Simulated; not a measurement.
**CoIr: structure and electronic properties**

This session takes CoIr and sets out to relax cell and atoms and compute bands, density of states and charges.

Computed with an electronic-structure code (DFT r2SCAN, scalar-relativistic, plane waves, PAW, unless a step's input says otherwise).

## Step 1: The structure to begin with

Symmetry: R-3m, No. 166, trigonal system. The conventional cell has a = 2.648 Å, b = 2.648 Å, c = 12.494 Å, α = 90.00°, β = 90.00°, γ = 120.00°. Co (site symmetry -3m) is surrounded by 6 Ir at 2.58 Å and 6 Co at 2.65 Å. Ir (site symmetry -3m) is surrounded by 6 Co at 2.58 Å and 6 Ir at 2.65 Å.

Coordinates:

```cif
data_structure
_symmetry_space_group_name_H-M 'P 1'
_symmetry_Int_Tables_number 1
_cell_length_a 4.4366
_cell_length_b 4.4366
_cell_length_c 4.4366
_cell_angle_alpha 34.732
_cell_angle_beta 34.732
_cell_angle_gamma 34.732
_cell_volume 25.30
loop_
_atom_site_label
_atom_site_type_symbol
_atom_site_fract_x
_atom_site_fract_y
_atom_site_fract_z
_atom_site_occupancy
Co1 Co 0.00000 0.00000 0.00000 1
Ir1 Ir 0.50000 0.50000 0.50000 1
```

Source of the structure: the Materials Project (structure only).

## Step 2: Quick check of gap, pressure and forces

input.yaml reads:

```yaml
crystal:
  lattice:
    - [1.3242119532, 0.7645341276, 4.1647751762]
    - [-1.3242119532, 0.7645341276, 4.1647751762]
    - [0.0, -1.5290682553, 4.1647751762]
  atoms:
    - { symbol: Co, position: [0.0, 0.0, 0.0], spin: 3.0 }
    - { symbol: Ir, position: [0.5, 0.5, 0.5] }
basis:
  ecutwfc: 500
kpoints:
  mp_grid: { grid: [6, 6, 6] }
hamiltonian:
  xc: r2scan
scf:
  occupations: { method: gaussian, width: 0.1 }
  lower_state_search: "off"
output:
  forces: true
  stress: true
  eigenvalues: true
  populations: true
magnetization:
  spin_polarized: true
```

Launch:

```
$ dft run input.yaml --threads 1 --pin off --max-ram 2560MiB --backend cpu --events-out ev --progress --plain --runs-dir out
```

The program printed:

```text
Warning: RAYON_NUM_THREADS=1 ignored (pool sized by the plan → 1); use --threads N
basis.fft_grid_basis auto: the FFT boxes are laid along the combinations [[1, 0, -1], [0, 1, -1], [0, 0, 1]] of the cell's own vectors, 2.648, 2.648 and 4.437 Å long. The dense box has 20×20×36 points. Along the cell's own vectors, as sized, it would have 36×36×36, 3.24 times as many. Of the 12 symmetry operations that the crystal satisfies within crystal.symmetry.tolerance (time reversal apart; of a slab, those that keep its plane) the dense box along the cell's own vectors carries 12, and the one as laid loses 8 of those. basis.fft_grid_basis: typed keeps the cell's own vectors: state it where this run's energies or levels are differenced outside the engine with another run's, or held beside a run that keeps those vectors.
Engine: dft, aarch64-unknown-linux-gnu
Pseudopotentials: kind: paw
Pseudopotential: Co, paw, valence charge 17, recommended cutoff 500 eV (meta_gga), Co.paw
Pseudopotential: Ir, paw, valence charge 17, recommended cutoff 500 eV (meta_gga), Ir.paw
Functional definition: r2SCAN
  parameter k0 = 0.174
  parameter k1 = 0.065
  parameter a1 = 4.9479
  exchange = r2scan_x(k0 = k0, k1 = k1, a1 = a1)
  correlation = r2scan_c
Crystal: 2 atoms, lattice volume = 25.299 Å³
Basis set: ecut = 500 eV, 651 PW (Γ), FFT grids on a1−a3, a2−a3, a3, exchange–correlation on 80×80×144 points (64 copies of the dense FFT grid, shifted against one another)
Bands: 23, of which v1, the nominal top of the filled ones, is band 17 counted from 1 (16 counted from 0)
Symmetry: 12 space group operations
Space group: R-3m (ITA 166), of the structure as read, at distance tolerance 2.9e-5 Å
Magnetic group: BNS 166.97 (UNI 1327), of the structure as read, at distance tolerance 2.9e-5 Å
k-points: 32 of 216
Non-local potential: Co, projectors of the file, l = 0: 3, l = 1: 2, l = 2: 3, l = 3: 1
Non-local potential: Ir, projectors of the file, l = 0: 3, l = 1: 2, l = 2: 2, l = 3: 1
PAW form: soft (Blöchl's): semilocal exchange-correlation on the pseudo side does not see the compensation charge
PAW frozen core: Co, regenerated for the run's functional (the file was generated under x = pbe(κ = 0.804, μ = 0.2195149727645171), c = pbe(β = 0.06672455060314922))
PAW frozen core: Ir, regenerated for the run's functional (the file was generated under x = pbe(κ = 0.804, μ = 0.2195149727645171), c = pbe(β = 0.06672455060314922))
PAW one-centre angular grid: Co, 590 points (default); XC on 160 Gauss nodes
PAW one-centre angular grid: Ir, 590 points (default); XC on 160 Gauss nodes
Initial density: superposition of atomic densities (chi_scale 0.1, normalization cell)
Starting moments: Σ|m| = 3 μB on 1 of 2 sites
Initial wavefunctions: pseudopotential atomic-orbital guess
Functional: x = r2scan, c = r2scan; τ floored in thin density (d = 2e-4 eV/Å³)
SCF iter   1: F=-17079.309720 eV  HF=-17079.887527 eV  |F-HF|=5.78e-1  |Δ(HF+E_count)|=         —  Δρ=7.79e-2 (↑4.92e-2 ↓7.79e-2)  dr2=1.09e0  dr2_τ=3.30e-2  dr2_m=8.00e-1  M=2.146 μB ∫|m|=2.299 μB  β_m=0.30  ethr=3.10e-3  ⟨swp⟩=5.3  Hψ=5968  notcnv=0
preconditioner: auto → none  [metal: Δε(μ)=0.038 eV  Ē_g=10.901 eV  σ=0.100 eV  W_gap=0.21  n_scr=8 (ndim 8)  ℏωp=31.3 eV  f_vac=0.000  D(μ)=1.57/eV (n_scr^D=16)  sad-step TF]
SCF iter   2: F=-17079.703106 eV  HF=-17079.914138 eV  |F-HF|=2.11e-1  |Δ(HF+E_count)|=   2.66e-2  Δρ=5.87e-2 (↑5.87e-2 ↓1.99e-2)  dr2=4.76e-1  dr2_τ=3.68e-2  dr2_m=2.82e-1  M=2.462 μB ∫|m|=2.624 μB  β_m=0.30  ethr=3.10e-3  ⟨swp⟩=2.0  Hψ=2523  notcnv=0  defer=68  κ⁻¹=1.0e0(r=1)
SCF iter   3: F=-17080.020123 eV  HF=-17079.979950 eV  |F-HF|=4.02e-2  |Δ(HF+E_count)|=   6.58e-2  Δρ=5.04e-2 (↑3.67e-2 ↓5.04e-2)  dr2=1.26e-1  dr2_τ=1.01e-2  dr2_m=4.17e-1  M=2.284 μB ∫|m|=2.477 μB  β_m=0.30  ethr=1.40e-3  ⟨swp⟩=2.2  Hψ=2113  notcnv=0  defer=68  κ⁻¹=2.7e-2(r=2)
SCF iter   4: F=-17080.100717 eV  HF=-17080.039652 eV  |F-HF|=6.11e-2  |Δ(HF+E_count)|=   5.97e-2  Δρ=3.40e-2 (↑2.78e-2 ↓3.40e-2)  dr2=2.34e-2  dr2_τ=8.63e-3  dr2_m=2.17e-1  M=2.290 μB ∫|m|=2.496 μB  β_m=1.20  ethr=3.70e-4  ⟨swp⟩=2.0  Hψ=2393  notcnv=0  defer=69
Mixer restart at iter 4: flushing history
spin-set hold released at iteration 4 (the charge has settled, or the pull on large starting moments outlasts its swing): the magnetisation degrees of freedom join the quasi-Newton model from the next iteration; the mixer history was flushed
SCF iter   5: F=-17080.051487 eV  HF=-17080.082022 eV  |F-HF|=3.05e-2  |Δ(HF+E_count)|=   4.24e-2  Δρ=2.05e-2 (↑8.50e-3 ↓2.05e-2)  dr2=8.51e-2  dr2_τ=2.77e-3  dr2_m=3.72e-2  M=2.413 μB ∫|m|=2.685 μB  β_m=1.20  ethr=6.87e-5  ⟨swp⟩=2.0  Hψ=3148  notcnv=0  defer=69  κ⁻¹=1.0e0(r=1)
SCF iter   6: F=-17079.816770 eV  HF=-17080.126763 eV  |F-HF|=3.10e-1  |Δ(HF+E_count)|=   4.47e-2  Δρ=3.15e-2 (↑6.52e-3 ↓3.15e-2)  dr2=3.87e-1  dr2_τ=3.74e-3  dr2_m=4.55e-2  M=2.243 μB ∫|m|=2.536 μB  β_m=1.20  ethr=6.87e-5  ⟨swp⟩=2.0  Hψ=3208  notcnv=0  defer=70  κ⁻¹=8.7e-2(r=2)
SCF iter   7: F=-17080.132628 eV  HF=-17080.113539 eV  |F-HF|=1.91e-2  |Δ(HF+E_count)|=   1.32e-2  Δρ=4.06e-3 (↑2.52e-3 ↓4.06e-3)  dr2=2.68e-3  dr2_τ=3.61e-4  dr2_m=1.53e-3  M=2.387 μB ∫|m|=2.674 μB  β_m=1.20  ethr=6.87e-5  ⟨swp⟩=2.0  Hψ=2395  notcnv=0  defer=70  κ⁻¹=5.6e-4(r=3)
SCF iter   8: F=-17080.136809 eV  HF=-17080.129631 eV  |F-HF|=7.18e-3  |Δ(HF+E_count)|=   1.61e-2  Δρ=2.15e-3 (↑1.73e-3 ↓2.15e-3)  dr2=6.10e-4  dr2_τ=3.26e-5  dr2_m=5.70e-4  M=2.440 μB ∫|m|=2.728 μB  β_m=1.20  ethr=7.89e-6  ⟨swp⟩=2.0  Hψ=2920  notcnv=0  defer=70  κ⁻¹=1.0e-4(r=4)
SCF iter   9: F=-17080.137239 eV  HF=-17080.133951 eV  |F-HF|=3.29e-3  |Δ(HF+E_count)|=   4.32e-3  Δρ=2.11e-3 (↑9.37e-4 ↓2.11e-3)  dr2=9.77e-4  dr2_τ=1.07e-5  dr2_m=3.73e-4  M=2.443 μB ∫|m|=2.727 μB  β_m=1.20  ethr=1.79e-6  ⟨swp⟩=2.5  Hψ=2602  notcnv=0  defer=70  κ⁻¹=6.1e-5(r=5)
SCF iter  10: F=-17080.138185 eV  HF=-17080.137487 eV  |F-HF|=6.99e-4  |Δ(HF+E_count)|=   3.54e-3  Δρ=1.06e-3 (↑4.27e-4 ↓1.06e-3)  dr2=2.69e-4  dr2_τ=1.24e-6  dr2_m=8.65e-5  M=2.449 μB ∫|m|=2.728 μB  β_m=1.20  ethr=1.79e-6  ⟨swp⟩=2.0  Hψ=2741  notcnv=0  defer=70  κ⁻¹=1.1e-5(r=6)
SCF iter  11: F=-17080.138474 eV  HF=-17080.138320 eV  |F-HF|=1.54e-4  |Δ(HF+E_count)|=   8.34e-4  Δρ=5.15e-4 (↑2.39e-4 ↓5.15e-4)  dr2=5.04e-5  dr2_τ=5.59e-7  dr2_m=1.96e-5  M=2.451 μB ∫|m|=2.727 μB  β_m=1.20  ethr=7.90e-7  ⟨swp⟩=2.2  Hψ=2469  notcnv=0  defer=70  κ⁻¹=1.3e-6(r=7)
SCF iter  12: F=-17080.138567 eV  HF=-17080.138529 eV  |F-HF|=3.82e-5  |Δ(HF+E_count)|=   2.09e-4  Δρ=2.02e-4 (↑1.24e-4 ↓2.02e-4)  dr2=5.50e-6  dr2_τ=2.40e-7  dr2_m=1.70e-6  M=2.452 μB ∫|m|=2.725 μB  β_m=1.20  ethr=1.48e-7  ⟨swp⟩=2.0  Hψ=2468  notcnv=0  defer=70  κ⁻¹=3.2e-7(r=8)
SCF iter  13: F=-17080.138589 eV  HF=-17080.138583 eV  |F-HF|=5.90e-6  |Δ(HF+E_count)|=   5.38e-5  Δρ=1.09e-4 (↑7.39e-5 ↓1.09e-4)  dr2=3.48e-6  dr2_τ=8.59e-8  dr2_m=4.96e-7  M=2.453 μB ∫|m|=2.726 μB  β_m=1.20  ethr=1.62e-8  ⟨swp⟩=2.1  Hψ=2524  notcnv=0  defer=70  κ⁻¹=1.9e-7(r=8)
SCF iter  14: F=-17080.138592 eV  HF=-17080.138589 eV  |F-HF|=3.71e-6  |Δ(HF+E_count)|=   5.91e-6  Δρ=1.08e-4 (↑4.68e-5 ↓1.08e-4)  dr2=2.59e-6  dr2_τ=3.16e-8  dr2_m=7.75e-7  M=2.454 μB ∫|m|=2.726 μB  β_m=1.20  ethr=1.02e-8  ⟨swp⟩=2.0  Hψ=2354  notcnv=0  defer=70  κ⁻¹=4.0e-7(r=8)
SCF iter  15: F=-17080.138595 eV  HF=-17080.138593 eV  |F-HF|=1.50e-6  |Δ(HF+E_count)|=   4.52e-6  Δρ=8.05e-5 (↑3.74e-5 ↓8.05e-5)  dr2=1.20e-6  dr2_τ=1.54e-8  dr2_m=4.85e-7  M=2.455 μB ∫|m|=2.727 μB  β_m=1.20  ethr=7.62e-9  ⟨swp⟩=2.1  Hψ=1771  notcnv=0  defer=70  κ⁻¹=9.4e-6(r=8)
SCF iter  16: F=-17080.138596 eV  HF=-17080.138595 eV  |F-HF|=8.51e-7  |Δ(HF+E_count)|=   2.02e-6  Δρ=4.19e-5 (↑2.73e-5 ↓4.19e-5)  dr2=3.18e-7  dr2_τ=8.12e-9  dr2_m=6.30e-8  M=2.456 μB ∫|m|=2.728 μB  β_m=1.20  ethr=3.53e-9  ⟨swp⟩=2.0  Hψ=2430  notcnv=0  defer=70  κ⁻¹=1.8e-5(r=8)
SCF iter  17: F=-17080.138598 eV  HF=-17080.138597 eV  |F-HF|=4.26e-7  |Δ(HF+E_count)|=   2.11e-6  Δρ=2.43e-5 (↑1.76e-5 ↓2.43e-5)  dr2=1.09e-7  dr2_τ=3.07e-9  dr2_m=2.57e-8  M=2.457 μB ∫|m|=2.730 μB  β_m=1.20  ethr=9.34e-10  ⟨swp⟩=2.2  Hψ=2532  notcnv=0  defer=70  κ⁻¹=1.5e-5(r=8)
SCF iter  18: F=-17080.138598 eV  HF=-17080.138598 eV  |F-HF|=2.59e-7  |Δ(HF+E_count)|=   5.87e-7  Δρ=2.13e-5 (↑1.49e-5 ↓2.13e-5)  dr2=6.46e-8  dr2_τ=2.13e-9  dr2_m=2.81e-8  M=2.458 μB ∫|m|=2.730 μB  β_m=1.20  ethr=2.94e-10  ⟨swp⟩=7.3  Hψ=5595  notcnv=0  κ⁻¹=8.6e-6(r=8)
SCF iter  19: F=-17080.138599 eV  HF=-17080.138598 eV  |F-HF|=1.12e-7  |Δ(HF+E_count)|=   6.37e-7  Δρ=1.04e-5 (↑6.96e-6 ↓1.04e-5)  dr2=1.96e-8  dr2_τ=4.03e-10  dr2_m=3.62e-9  M=2.460 μB ∫|m|=2.732 μB  β_m=1.20  ethr=1.90e-10  ⟨swp⟩=5.5  Hψ=6245  notcnv=0  κ⁻¹=2.3e-5(r=8)
SCF iter  20: F=-17080.138599 eV  HF=-17080.138599 eV  |F-HF|=1.12e-8  |Δ(HF+E_count)|=   1.54e-7  Δρ=4.96e-6 (↑2.91e-6 ↓4.96e-6)  dr2=5.89e-9  dr2_τ=1.08e-10  dr2_m=1.21e-9  M=2.460 μB ∫|m|=2.733 μB  ethr=5.78e-11  ⟨swp⟩=4.4  Hψ=4800  notcnv=0
SCF 1 converged in 20 iterations: F = -17080.138599 eV  dr2 = 5.89e-9
this state was not tested for a lower state beside it, because the mixer in use, unlike msr1, does not test its closes by its own steps (another_mixer; see scf.mixing.algorithm and scf.lower_state_search)
SCF converged after 20 iterations
Magnetization: 2.4604 μB (18.2302 up, 15.7698 down)
Absolute magnetization: 2.7332 μB (∫|ρ↑−ρ↓|, with the PAW one-centre terms)
Spin contamination: 0.0956 ħ² per cell (⟨S²⟩ above its minimum at these occupations)
Per-site moments (μB) at R_I (Å): [(2.038555998350407, 1.0656870077448266), (0.5300774278671818, 1.0656870077448266)]
Free energy (F): -17080.138599 eV
Harris-Foulkes:  -17080.138599 eV  (|F-HF|=1.12e-8)
Internal energy: -17080.126511 eV  (E = F + TS)
E sigma→0 (E₀):  -17080.132555 eV
Entropy (-TS):   -0.012087 eV (-6.044 meV/atom)
Fermi energy:    22.182126 eV
--- Per-component energies (eV) ---
  E_band       = -365.116064
  E_kinetic    = 1076.223939
  E_local      = -3988.588876  (includes V_loc(G=0)·N_el)
  E_nonlocal   = 532.269131
  E_hartree    = 1645.068749
  E_xc         = -412.901594
  E_vxc        = -563.161782  (∫ρ·V_xc dr)
  E_paw        = -10773.929818  (= ΣΔE_a)
  E_vpaw       = -747.363864  (= ΣTr[D̂ρ^β])
  E_aug_tail   = 0.000008  (compensation charges beyond the density's cutoff)
  E_vtau       = 35.370695  (kinetic-family band-sum trace: ∫τ·v_τ [+ j·A + Jᵃ·Aᵃ] dr)
  E_ewald      = -5157.655951
  E_core_change = -0.612100  (= ΣΔE_core)
  E_smearing   = -0.012087  (= −TS)
  E_closure    = 0.000000  (closes the sum)
  Σ components = -17080.138599   (vs F -17080.138599, Δ=0.00e0)
--- Forces (eV/Å), atoms counted from 1 ---
  atom   1  Co     0.00000000     0.00000000     0.00000000
  atom   2  Ir     0.00000000     0.00000000     0.00000000
  max |Σ_I F_I| component: 1.31e-31 eV/Å
--- Stress (GPa, compression-positive) ---
        4.798691       0.000000       0.000000
        0.000000       4.798691      -0.000000
        0.000000      -0.000000       5.761190
  P = ⅓ Tr σ = 5.1195 GPa (51.195 kbar)
--- Band table (eV; the first three rows and the last of 64) ---
  k-point 0 ↑: bands = ["-78.3721", "-72.4870", "-40.2222", "-40.0895", "-40.0895", "-28.7326", "-28.4505", "-28.4505", "11.5946", "15.0786", "18.0712", "18.0712", "18.4997", "18.4997", "18.6841", "19.9917", "19.9917", "22.1712", "22.3204", "22.3204", "29.8195", "37.6288", "41.0331"]
  k-point 1 ↑: bands = ["-78.3684", "-72.4694", "-40.2174", "-40.1196", "-40.0970", "-28.7054", "-28.6644", "-28.5013", "12.7264", "15.8229", "17.5165", "18.0753", "18.6403", "18.8140", "18.9098", "19.3448", "19.7744", "20.3720", "21.9383", "25.6578", "30.1105", "37.7721", "39.9833"]
  k-point 2 ↑: bands = ["-78.3611", "-72.4342", "-40.2078", "-40.1794", "-40.1119", "-29.0792", "-28.6508", "-28.6018", "14.7023", "16.4261", "16.9161", "17.8357", "18.4811", "18.6098", "19.1005", "19.5970", "20.8746", "21.0906", "22.2854", "27.9195", "31.0214", "32.8921", "37.2409"]
  k-point 31 ↓: bands = ["-75.1739", "-72.1019", "-37.0678", "-36.9095", "-36.9095", "-28.1799", "-27.9794", "-27.9794", "12.8916", "15.2285", "18.3290", "19.0874", "19.0874", "20.7357", "21.4885", "21.4885", "22.2430", "22.2430", "22.3087", "22.3087", "36.2269", "38.3131", "40.3074"]
--- Löwdin populations: 2 sites ---
  site symbol       q [e]    m [muB]
     0     Co     16.5840     1.9573
     1     Ir     16.9843     0.6068
  spilling = 0.012695 (of n_electrons = 34.000000)
```

It took 16 s on 1 thread of Arm Neoverse V1, shared host; peak memory 0.38 GiB.

Per atom:

```
atom  moment in the atom's sphere (μB)  Löwdin electrons
 Co1                              2.04             16.58
 Ir2                              0.53             16.98
```

The Löwdin counts miss 0.43 of the 34 electrons, which the atomic orbitals do not span, so they are no charges.

From the probe: pressure 5.1 GPa, largest force 0.00 eV/Å, gap on this mesh none (metal). The gap decides the next run's mesh: 18×18×18 points.

[end of part 1 of 4]
